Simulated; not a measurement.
# TiO2: magnetic states, part 2 of 3

Aim, for TiO2: make a base run at the listed cell, then find which magnetic order is lowest, then follow the energy without spin against volume.

DFT r2SCAN+U, scalar-relativistic, plane waves, PAW. The steps go on from the part before.

### Step 4. Magnetic start: large parallel starting moments

input.yaml reads:

```yaml
crystal:
  lattice:
    - [2.706034, -2.706655, 0.0]
    - [2.706034, 2.706655, 0.0]
    - [-2.633531, 0.0, 4.796637]
  atoms:
    - { symbol: Ti, position: [0.13411, 0.86589, 0.25], spin: 2.5 }
    - { symbol: Ti, position: [0.86589, 0.13411, 0.75], spin: 2.5 }
    - { symbol: O, position: [0.331221, 0.088755, 0.667149] }
    - { symbol: O, position: [0.668779, 0.911245, 0.332851] }
    - { symbol: O, position: [0.911245, 0.668779, 0.832851] }
    - { symbol: O, position: [0.088755, 0.331221, 0.167149] }
basis:
  ecutwfc: 500
kpoints:
  mp_grid: { grid: [6, 6, 6] }
hamiltonian:
  xc: r2scan
  hubbard: { sites: [{ species: Ti, l: d, u_eff: 4.0 }] }
scf:
  occupations: { method: gaussian, width: 0.02 }
output:
  forces: true
  stress: true
  eigenvalues: true
  populations: true
magnetization:
  spin_polarized: true
```

Command:

```sh
$ dft run input.yaml --threads 1 --pin off --max-ram 2560MiB --backend cpu --events-out ev --progress --plain --runs-dir out
```

What it wrote, shortened:

```text
Warning: where an SCF of this run starts from atoms to list the orders of its open shells, Ti (sites 0, 1, from 0) starts with 2.00 μB on its 3d shell, in the place of the 2.50 μB that the deck gives it: its open shells can hold no more by Hund's first rule. To start from spheres of the [...]
Warning: RAYON_NUM_THREADS=1 ignored (pool sized by the plan → 1); use --threads N
Ti: projections on atomic orbitals take those of the free atom [Ne] 3s2 3p6 3d2 4s2, of charge +0.00 (hamiltonian.pseudopotentials.projection_atoms); the dataset's partial waves leave at most 4.1e-7 of an orbital's norm unspanned inside its sphere
[...]
WARN: the starting moments were not kept: the SCF closed with an absolute magnetisation of 8.0e-6 μB, where they sum to 5 μB in size (2 sites). That is at most 0.1 of that sum. Measured as dr2_m measures the in/out step, that magnetisation stands 1.0e-11 eV from none, at or under the [...]
  atom   4  O      0.02681575     0.01219278     0.25820405
  atom   5  O      0.02681575    -0.01219278     0.25820405
  atom   6  O     -0.02681575     0.01219278    -0.25820405
[...]
--- Stress (GPa, compression-positive) ---
       -2.915047       0.000000       0.027618
        0.000000      -2.987688       0.000000
        0.027614       0.000000      -3.401719
  P = ⅓ Tr σ = -3.1015 GPa (-31.015 kbar)
--- Band table (eV; the first three rows and the last of 136) ---
[...]
Occupation matrices written to <dir>
--- Löwdin populations: 6 sites ---
  site symbol       q [e]    m [muB]
     0     Ti     10.3872     0.0000
     1     Ti     10.3872     0.0000
     2      O      6.7578    -0.0000
     3      O      6.7578    -0.0000
     4      O      6.7578    -0.0000
     5      O      6.7578    -0.0000
  spilling = 0.004048 (of n_electrons = 48.000000)
```

It took 2.8 min on 1 thread of Intel Xeon Platinum 8375C at 2.90GHz (Ice Lake), shared host; peak memory 0.97 GiB.

Read-out: -1214.3592 eV/atom at zero smearing, pressure -3.10 GPa, largest force 0.260 eV/Å and a gap of 3.01 eV on the mesh. The moments have vanished. The log warns that the starting moments were lost; that the state wasn't tested for a lower one.

### Step 5. Magnetic start: antiferromagnetic in the cell, signs +-

input.yaml: that of step 4 with these lines changed.

```diff
@@ -6,4 +6,4 @@
   atoms:
-    - { symbol: Ti, position: [0.13411, 0.86589, 0.25], spin: 2.5 }
-    - { symbol: Ti, position: [0.86589, 0.13411, 0.75], spin: 2.5 }
+    - { symbol: Ti, position: [0.13411, 0.86589, 0.25], spin: 1.0 }
+    - { symbol: Ti, position: [0.86589, 0.13411, 0.75], spin: -1.0 }
     - { symbol: O, position: [0.331221, 0.088755, 0.667149] }
```

Command:

```sh
$ dft run input.yaml --threads 1 --pin off --max-ram 2560MiB --backend cpu --events-out ev --progress --plain --runs-dir out
```

What it wrote:

```text
Warning: RAYON_NUM_THREADS=1 ignored (pool sized by the plan → 1); use --threads N
Ti: projections on atomic orbitals take those of the free atom [Ne] 3s2 3p6 3d2 4s2, of charge +0.00 (hamiltonian.pseudopotentials.projection_atoms); the dataset's partial waves leave at most 4.1e-7 of an orbital's norm unspanned inside its sphere
O: projections on atomic orbitals take those of the free atom [He] 2s2 2p4, of charge +0.00 (hamiltonian.pseudopotentials.projection_atoms); the dataset's partial waves leave at most 1.9e-8 of an orbital's norm unspanned inside its sphere
Engine: dft, x86_64-unknown-linux-gnu
Pseudopotentials: kind: paw
Pseudopotential: Ti, paw, valence charge 12, recommended cutoff 500 eV (meta_gga), Ti.paw
Pseudopotential: O, paw, valence charge 6, recommended cutoff 500 eV (meta_gga), O.paw
Functional definition: r2SCAN
  parameter k0 = 0.174
  parameter k1 = 0.065
  parameter a1 = 4.9479
  exchange = r2scan_x(k0 = k0, k1 = k1, a1 = a1)
  correlation = r2scan_c
Crystal: 6 atoms, lattice volume = 70.264 Å³
Basis set: ecut = 500 eV, 1741 PW (Γ), exchange–correlation on 120×120×160 points (64 copies of the dense FFT grid, shifted against one another)
Bands: 31, of which v1, the nominal top of the filled ones, is band 24 counted from 1 (23 counted from 0)
Symmetry: 2 space group operations
Space group: C2 (ITA 5), of the structure as read, at distance tolerance 4.1e-5 Å
Magnetic group: BNS 15.88 (UNI 95), of the structure as read, at distance tolerance 4.1e-5 Å
k-points: 68 of 216 (time reversal used)
Non-local potential: Ti, projectors of the file, l = 0: 3, l = 1: 2, l = 2: 3, l = 3: 1
Non-local potential: O, projectors of the file, l = 0: 2, l = 1: 2, l = 2: 1
PAW form: soft (Blöchl's): semilocal exchange-correlation on the pseudo side does not see the compensation charge
PAW frozen core: Ti, regenerated for the run's functional (the file was generated under x = pbe(κ = 0.804, μ = 0.2195149727645171), c = pbe(β = 0.06672455060314922))
PAW frozen core: O, regenerated for the run's functional (the file was generated under x = pbe(κ = 0.804, μ = 0.2195149727645171), c = pbe(β = 0.06672455060314922))
PAW one-centre angular grid: Ti, 590 points (default); XC on 160 Gauss nodes
PAW one-centre angular grid: O, 302 points (default); XC on 160 Gauss nodes
Initial density: superposition of atomic densities (chi_scale 0.1, normalization cell, long waves kept (reshape's long-wave potential 0.00 eV rms))
Starting moments: Σ|m| = 2 μB on 2 of 6 sites
Starting magnetic order: antiferromagnet; an inversion exchanges its spin sublattices: spin-degenerate at every k-point
Initial wavefunctions: pseudopotential atomic-orbital guess
Functional: x = r2scan, c = r2scan; τ floored in thin density (d = 2e-4 eV/Å³)
SCF iter   1: F=—  HF=-7286.174660 eV  |F-HF|=—  |Δ(HF+E_count)|=         —  Δρ=6.34e-2 (↑6.34e-2 ↓6.34e-2)  dr2=7.60e0  dr2_τ=3.01e-1  dr2_m=9.92e-1  M=0.000 μB ∫|m|=0.532 μB  β_m=0.30  ethr=3.10e-3  ⟨swp⟩=5.9  Hψ=17289  notcnv=0  defer=1
preconditioner: auto → Resta (q_TF=auto, 2.560 Å⁻¹)  ε∞=5.6  [insulator: Δε(μ)=3.602 eV  Ē_g=11.735 eV  σ=0.020 eV  W_gap=1.00  n_scr=18 (ndim 8)  ℏωp=25.1 eV  f_vac=0.000  D(μ)=0.00/eV (n_scr^D=0)  ε∞_Penn≈5.6]
spin=Collinear: Resta preconditioning applied to the charge; magnetization (m = ρ↑ − ρ↓) channel mixes plain (no charge-response kernel on spin).
SCF iter   2: F=—  HF=-7285.508915 eV  |F-HF|=—  |Δ(HF+E_count)|=   6.66e-1  Δρ=3.58e-2 (↑3.58e-2 ↓3.58e-2)  dr2=1.50e0  dr2_τ=4.27e-2  dr2_m=4.66e-1  M=0.000 μB ∫|m|=0.562 μB  β_m=0.30  ethr=3.10e-3  ⟨swp⟩=2.1  Hψ=8135  notcnv=0  defer=232  κ⁻¹=1.0e0(r=1)
SCF iter   3: F=—  HF=-7285.777087 eV  |F-HF|=—  |Δ(HF+E_count)|=   2.68e-1  Δρ=2.50e-2 (↑2.50e-2 ↓2.50e-2)  dr2=4.39e-1  dr2_τ=2.02e-2  dr2_m=2.48e-1  M=0.000 μB ∫|m|=0.513 μB  β_m=0.30  ethr=3.10e-3  ⟨swp⟩=2.2  Hψ=6390  notcnv=0  defer=232  κ⁻¹=7.9e-3(r=2)
SCF iter   4: F=—  HF=-7285.973450 eV  |F-HF|=—  |Δ(HF+E_count)|=   1.96e-1  Δρ=1.68e-2 (↑1.68e-2 ↓1.68e-2)  dr2=8.69e-2  dr2_τ=4.87e-3  dr2_m=1.64e-1  M=0.000 μB ∫|m|=0.390 μB  β_m=0.30  ethr=9.15e-4  ⟨swp⟩=2.2  Hψ=6324  notcnv=0  defer=232  κ⁻¹=1.8e-3(r=3)
SCF iter   5: F=—  HF=-7286.035376 eV  |F-HF|=—  |Δ(HF+E_count)|=   6.19e-2  Δρ=1.24e-2 (↑1.24e-2 ↓1.24e-2)  dr2=1.10e-2  dr2_τ=2.51e-3  dr2_m=9.54e-2  M=0.000 μB ∫|m|=0.333 μB  β_m=0.30  ethr=1.81e-4  ⟨swp⟩=3.0  Hψ=8532  notcnv=0  defer=192  κ⁻¹=1.5e-4(r=4)
SCF iter   6: F=—  HF=-7286.084791 eV  |F-HF|=—  |Δ(HF+E_count)|=   4.94e-2  Δρ=9.63e-3 (↑9.63e-3 ↓9.63e-3)  dr2=2.46e-3  dr2_τ=1.19e-3  dr2_m=5.89e-2  M=0.000 μB ∫|m|=0.272 μB  β_m=0.30  ethr=2.29e-5  ⟨swp⟩=2.8  Hψ=7360  notcnv=0  defer=192  κ⁻¹=8.0e-6(r=5)
SCF iter   7: F=—  HF=-7286.111084 eV  |F-HF|=—  |Δ(HF+E_count)|=   2.63e-2  Δρ=7.49e-3 (↑7.49e-3 ↓7.49e-3)  dr2=4.19e-4  dr2_τ=6.66e-4  dr2_m=3.60e-2  M=0.000 μB ∫|m|=0.226 μB  β_m=0.30  ethr=5.13e-6  ⟨swp⟩=2.6  Hψ=7296  notcnv=0  defer=192
Mixer restart at iter 7: flushing history
spin-set hold released at iteration 7 (site moments contracting): the magnetisation degrees of freedom join the quasi-Newton model from the next iteration; the mixer history was flushed
SCF iter   8: F=—  HF=-7286.127419 eV  |F-HF|=—  |Δ(HF+E_count)|=   1.63e-2  Δρ=5.91e-3 (↑5.91e-3 ↓5.91e-3)  dr2=2.00e-4  dr2_τ=3.91e-4  dr2_m=2.24e-2  M=0.000 μB ∫|m|=0.187 μB  β_m=0.30  ethr=8.74e-7  ⟨swp⟩=2.4  Hψ=8396  notcnv=0  defer=192  κ⁻¹=1.0e0(r=1)
SCF iter   9: F=—  HF=-7286.154225 eV  |F-HF|=—  |Δ(HF+E_count)|=   2.68e-2  Δρ=9.52e-4 (↑9.52e-4 ↓9.52e-4)  dr2=7.58e-5  dr2_τ=1.46e-5  dr2_m=5.25e-4  M=0.000 μB ∫|m|=0.043 μB  β_m=0.30  ethr=4.17e-7  ⟨swp⟩=4.2  Hψ=11902  notcnv=0  defer=184  κ⁻¹=9.6e-4(r=2)
SCF iter  10: F=—  HF=-7286.154743 eV  |F-HF|=—  |Δ(HF+E_count)|=   5.18e-4  Δρ=6.65e-4 (↑6.65e-4 ↓6.65e-4)  dr2=2.28e-5  dr2_τ=7.67e-6  dr2_m=2.68e-4  M=0.000 μB ∫|m|=0.030 μB  β_m=0.30  ethr=1.58e-7  ⟨swp⟩=2.8  Hψ=7820  notcnv=0  defer=184  κ⁻¹=9.5e-4(r=3)
SCF iter  11: F=—  HF=-7286.155237 eV  |F-HF|=—  |Δ(HF+E_count)|=   4.94e-4  Δρ=1.71e-4 (↑1.71e-4 ↓1.71e-4)  dr2=1.14e-5  dr2_τ=6.35e-7  dr2_m=1.33e-5  M=0.000 μB ∫|m|=0.006 μB  β_m=0.30  ethr=4.74e-8  ⟨swp⟩=3.0  Hψ=9244  notcnv=0  defer=184  κ⁻¹=6.4e-5(r=4)
SCF iter  12: F=—  HF=-7286.155251 eV  |F-HF|=—  |Δ(HF+E_count)|=   1.45e-5  Δρ=7.24e-5 (↑7.24e-5 ↓7.23e-5)  dr2=2.74e-6  dr2_τ=1.13e-7  dr2_m=1.81e-6  M=0.000 μB ∫|m|=0.002 μB  β_m=0.30  ethr=2.37e-8  ⟨swp⟩=3.9  Hψ=8971  notcnv=0  defer=184  κ⁻¹=2.8e-6(r=5)
SCF iter  13: F=—  HF=-7286.155253 eV  |F-HF|=—  |Δ(HF+E_count)|=   1.75e-6  Δρ=4.18e-5 (↑4.18e-5 ↓4.18e-5)  dr2=3.85e-7  dr2_τ=4.44e-8  dr2_m=7.50e-7  M=0.000 μB ∫|m|=0.001 μB  β_m=0.30  ethr=5.71e-9  ⟨swp⟩=2.9  Hψ=7288  notcnv=0  defer=184  κ⁻¹=2.8e-6(r=6)
SCF iter  14: F=—  HF=-7286.155254 eV  |F-HF|=—  |Δ(HF+E_count)|=   1.41e-6  Δρ=1.67e-5 (↑1.67e-5 ↓1.67e-5)  dr2=2.31e-7  dr2_τ=8.84e-9  dr2_m=1.04e-7  M=0.000 μB ∫|m|=0.000 μB  β_m=0.30  ethr=2.08e-10  ⟨swp⟩=10.9  Hψ=19441  notcnv=0  κ⁻¹=7.7e-7(r=7)
iter 15 did not close the SCF: its close was put off for a magnetic moment that had not settled (scf_convergence_deferred on its scf_iter line)
SCF iter  15: F=-7286.155254 eV  HF=-7286.155254 eV  |F-HF|=1.88e-8  |Δ(HF+E_count)|=   7.51e-8  Δρ=5.55e-6 (↑5.55e-6 ↓5.55e-6)  dr2=4.18e-9  dr2_τ=6.49e-10  dr2_m=1.63e-8  M=0.000 μB ∫|m|=0.000 μB  β_m=0.30  ethr=2.08e-10  ⟨swp⟩=4.0  Hψ=17404  notcnv=0  κ⁻¹=3.0e-8(r=8)
iter 16 did not close the SCF: its close was put off for a magnetic moment that had not settled (scf_convergence_deferred on its scf_iter line)
SCF iter  16: F=-7286.155254 eV  HF=-7286.155254 eV  |F-HF|=3.30e-9  |Δ(HF+E_count)|=   2.05e-8  Δρ=3.30e-6 (↑3.30e-6 ↓3.30e-6)  dr2=3.59e-9  dr2_τ=2.24e-10  dr2_m=5.48e-9  M=0.000 μB ∫|m|=0.000 μB  β_m=0.30  ethr=8.71e-12  ⟨swp⟩=2.0  Hψ=12824  notcnv=0  κ⁻¹=2.4e-8(r=8)
iter 17 did not close the SCF: its close was put off for a magnetic moment that had not settled (scf_convergence_deferred on its scf_iter line)
SCF iter  17: F=-7286.155254 eV  HF=-7286.155254 eV  |F-HF|=2.63e-10  |Δ(HF+E_count)|=   8.00e-9  Δρ=5.36e-7 (↑5.36e-7 ↓5.35e-7)  dr2=1.24e-10  dr2_τ=7.29e-12  dr2_m=1.12e-10  M=0.000 μB ∫|m|=0.000 μB  β_m=0.30  ethr=7.47e-12  ⟨swp⟩=1.9  Hψ=12812  notcnv=0  κ⁻¹=1.1e-7(r=8)
SCF iter  18: F=-7286.155254 eV  HF=-7286.155254 eV  |F-HF|=1.23e-10  |Δ(HF+E_count)|=  2.21e-10  Δρ=3.39e-7 (↑3.39e-7 ↓3.39e-7)  dr2=3.97e-11  dr2_τ=3.04e-12  dr2_m=4.63e-11  M=0.000 μB ∫|m|=0.000 μB  ethr=1.00e-12  ⟨swp⟩=1.0  Hψ=9655  notcnv=0
SCF 1 converged in 18 iterations: F = -7286.155254 eV  dr2 = 3.97e-11
WARN: the starting moments were not kept: the SCF closed with an absolute magnetisation of 1.0e-5 μB, where they sum to 2 μB in size (2 sites). That is at most 0.1 of that sum. Measured as dr2_m measures the in/out step, that magnetisation stands 1.9e-11 eV from none, at or under the dr2_threshold of 1.0e-7 eV: it is no larger than a step whose dr2_m would equal this threshold. The system may hold no moment; this SCF shows only that its start led to no more than that. To try another start: raise the starting moments (crystal.atoms[].spin, magnetization.per_species, magnetization.initial_magnetization, or on a non-collinear deck that types none of these the spinor_matrix: blocks that start its atoms; where the total moment is fixed, keep their sum and leave initial_magnetization as it is; typed ones take the place of any that the run laid by itself, positive ones on a crystal's lanthanoids without a Hubbard term where scf.initial_density.shell_occupations: [] is typed) or, if the notice of its spin-set hold's release reads "site moments contracting" or "site moments show no strong build", lengthen the hold (scf.mixing.spin_hold: { on: { confirm: 4 } }). Each may lead to a state that holds a moment. A second SCF, from the converged charge density, with the starting moments and any scf.initial_density.shell_occupations laid on it anew, would have followed, and was not run: the deck does not ask for one (magnetization.retry_lost_moments is false, the default). To let it run, set magnetization.retry_lost_moments: true and run the deck again, where that key's refused combinations let it; where memory then withholds it, that run's warning says so.
SCF converged after 18 iterations
Magnetization: 0.0000 μB (24.0000 up, 24.0000 down)
Absolute magnetization: 0.0000 μB (∫|ρ↑−ρ↓|, with the PAW one-centre terms)
Spin contamination: 0.0000 ħ² per cell (⟨S²⟩ above its minimum at these occupations)
Per-site moments (μB) at R_I (Å): [(-1.0791815560726471e-8, 0.7975439500388626), (1.2217829684457127e-8, 0.7975439500388626), (1.1123458698675853e-6, 0.7975439500388627), (-1.113395553237183e-6, 0.7975439500388626), (1.1123458697438832e-6, 0.7975439500388626), (-1.1133955533206317e-6, 0.7975439500388628)]
Free energy (F): -7286.155254 eV
Harris-Foulkes:  -7286.155254 eV  (|F-HF|=1.23e-10)
Internal energy: -7286.155254 eV  (E = F + TS)
E sigma→0 (E₀):  -7286.155254 eV
Fermi energy:    8.363401 eV
--- Per-component energies (eV) ---
  E_band       = -526.618487
  E_kinetic    = 1247.860590
  E_local      = -3594.942032  (includes V_loc(G=0)·N_el)
  E_nonlocal   = 188.887723
  E_hartree    = 1384.667469
  E_xc         = -482.631596
  E_vxc        = -693.080706  (∫ρ·V_xc dr)
  E_hubbard    = 6.233507  (on-site DFT+U / exact-exchange correction)
  E_vhub       = 4.427626  (the Hubbard potential's part of the band-sum identity)
  E_paw        = -2745.527070  (= ΣΔE_a)
  E_vpaw       = -494.967428  (= ΣTr[D̂ρ^β])
  E_aug_tail   = 0.004495  (compensation charges beyond the density's cutoff)
  E_vtau       = 45.856213  (kinetic-family band-sum trace: ∫τ·v_τ [+ j·A + Jᵃ·Aᵃ] dr)
  E_ewald      = -3290.073663
  E_core_change = -0.634678  (= ΣΔE_core)
  E_smearing   = -0.000000  (= −TS)
  E_closure    = -0.000000  (closes the sum)
  Σ components = -7286.155254   (vs F -7286.155254, Δ=0.00e0)
--- Forces (eV/Å), atoms counted from 1 ---
  atom   1  Ti     0.00000000     0.15925252     0.00000000
  atom   2  Ti     0.00000000    -0.15925252     0.00000000
  atom   3  O     -0.02681603    -0.01219268    -0.25820432
  atom   4  O      0.02681602     0.01219268     0.25820434
  atom   5  O      0.02681603    -0.01219268     0.25820432
  atom   6  O     -0.02681602     0.01219268    -0.25820434
  max |Σ_I F_I| component: 4.78e-9 eV/Å
--- Stress (GPa, compression-positive) ---
       -2.915071       0.000000       0.027616
        0.000000      -2.987712       0.000000
        0.027613       0.000000      -3.401741
  P = ⅓ Tr σ = -3.1015 GPa (-31.015 kbar)
--- Band table (eV; the first three rows and the last of 136) ---
  k-point 0 ↑: bands = ["-52.9167", "-52.8645", "-28.2074", "-28.0034", "-28.0027", "-27.9461", "-27.9430", "-27.8717", "-11.7806", "-10.6595", "-10.5939", "-10.2251", "2.9598", "3.1052", "3.1112", "3.3277", "4.7060", "4.8041", "4.8092", "6.0204", "6.0828", "6.0857", "6.3847", "6.3870", "9.8660", "10.5221", "11.4204", "11.4320", "11.5226", "11.5315", "11.8172"]
  k-point 1 ↑: bands = ["-52.9133", "-52.8679", "-28.1859", "-28.0092", "-28.0087", "-27.9411", "-27.9374", "-27.8939", "-11.7033", "-10.7188", "-10.5904", "-10.2601", "3.0329", "3.1131", "3.1237", "3.2138", "4.8177", "4.8325", "4.9515", "5.8427", "5.9007", "5.9026", "6.5121", "6.5138", "9.9074", "10.4754", "11.3886", "11.4030", "11.5688", "11.5785", "11.7253"]
  k-point 2 ↑: bands = ["-52.9040", "-52.8775", "-28.1267", "-28.0187", "-28.0186", "-27.9623", "-27.9283", "-27.9259", "-11.4920", "-10.9193", "-10.5407", "-10.3485", "3.1016", "3.1257", "3.1432", "3.1684", "4.8973", "4.9066", "5.2725", "5.5413", "5.6439", "5.6454", "6.6403", "6.6411", "10.0223", "10.3499", "11.3727", "11.3832", "11.5932", "11.6321", "11.6777"]
  k-point 67 ↓: bands = ["-52.8860", "-52.8860", "-28.1717", "-28.1717", "-28.0418", "-28.0418", "-27.9015", "-27.9015", "-10.4310", "-10.4310", "-10.1599", "-10.1599", "2.4205", "2.4205", "2.6309", "2.6309", "3.2254", "3.2254", "4.2505", "4.2505", "4.8658", "4.8658", "6.8373", "6.8373", "10.9260", "10.9260", "11.3011", "11.3011", "12.0769", "12.0770", "13.3999"]
Occupation matrices written to <dir>
--- Löwdin populations: 6 sites ---
  site symbol       q [e]    m [muB]
     0     Ti     10.3872     0.0000
     1     Ti     10.3872    -0.0000
     2      O      6.7578     0.0000
     3      O      6.7578    -0.0000
     4      O      6.7578     0.0000
     5      O      6.7578    -0.0000
  spilling = 0.004048 (of n_electrons = 48.000000)
```

It took 4.6 min on 1 thread of Intel Xeon Platinum 8375C at 2.90GHz (Ice Lake), shared host; peak memory 0.86 GiB.

This run gives -1214.3592 eV/atom at zero smearing, pressure -3.10 GPa, largest force 0.260 eV/Å and a gap of 3.01 eV on the mesh. The moments have vanished. The log warns that the starting moments were lost.

### Step 6. Which state is lowest

All runs keep the base geometry. Signs run over the atoms with starting moments. Energies are extrapolated to zero smearing. The moments by site are integrated in spheres around the atoms, sized by the neighbour distance.

```
                                  start                    ends  energy above the lowest (meV/atom)  site moments (μB)  gap on the mesh (eV)  pressure (GPa)  CPU time
                                no spin  non-magnetic (imposed)                                0.00               none                  3.01            -3.1      26 s
        large parallel starting moments            non-magnetic                                0.00     none over 0.05                  3.01            -3.1   2.8 min
antiferromagnetic in the cell, signs +-            non-magnetic                                0.00     none over 0.05                  3.01            -3.1   4.6 min
```

### Step 7. V/V0 = 1.06, start: no spin polarisation

input.yaml reads:

```yaml
crystal:
  lattice:
    - [2.7591069643, -2.7597401439, 0.0]
    - [2.7591069643, 2.7597401439, 0.0]
    - [-2.6851819758, 0.0, 4.8907125897]
  atoms:
    - { symbol: Ti, position: [0.13411, 0.86589, 0.25] }
    - { symbol: Ti, position: [0.86589, 0.13411, 0.75] }
    - { symbol: O, position: [0.331221, 0.088755, 0.667149] }
    - { symbol: O, position: [0.668779, 0.911245, 0.332851] }
    - { symbol: O, position: [0.911245, 0.668779, 0.832851] }
    - { symbol: O, position: [0.088755, 0.331221, 0.167149] }
basis:
  ecutwfc: 500
kpoints:
  mp_grid: { grid: [6, 6, 6] }
hamiltonian:
  xc: r2scan
  hubbard: { sites: [{ species: Ti, l: d, u_eff: 4.0 }] }
scf:
  occupations: { method: gaussian, width: 0.02 }
output:
  forces: true
  stress: true
  eigenvalues: true
```

Command:

```sh
$ dft run input.yaml --threads 1 --pin off --max-ram 2560MiB --backend cpu --events-out ev --progress --plain --runs-dir out
```

What it wrote, shortened:

```text
Warning: RAYON_NUM_THREADS=1 ignored (pool sized by the plan → 1); use --threads N
Ti: projections on atomic orbitals take those of the free atom [Ne] 3s2 3p6 3d2 4s2, of charge +0.00 (hamiltonian.pseudopotentials.projection_atoms); the dataset's partial waves leave at most 4.1e-7 of an orbital's norm unspanned inside its sphere
[...]
  atom   3  O      0.02002447    -0.07148954    -0.56591273
  atom   4  O     -0.02002447     0.07148954     0.56591273
  atom   5  O     -0.02002447    -0.07148954     0.56591273
  atom   6  O      0.02002447     0.07148954    -0.56591273
[...]
--- Stress (GPa, compression-positive) ---
      -13.554010       0.000000      -0.420314
        0.000000     -13.599345      -0.000000
       -0.420321      -0.000000     -14.478345
  P = ⅓ Tr σ = -13.8772 GPa (-138.772 kbar)
--- Band table (eV; the first three rows and the last of 68) ---
[...]
Occupation matrices written to <dir>
```

Run time: 25 s. Hardware: 1 thread of Intel Xeon Platinum 8375C at 2.90GHz (Ice Lake), shared host; peak memory 0.8 GiB.

This run gives -1214.3207 eV/atom at zero smearing, pressure -13.88 GPa, largest force 0.571 eV/Å and a gap of 2.82 eV on the mesh.

(Part 2 of 3 ends here.)
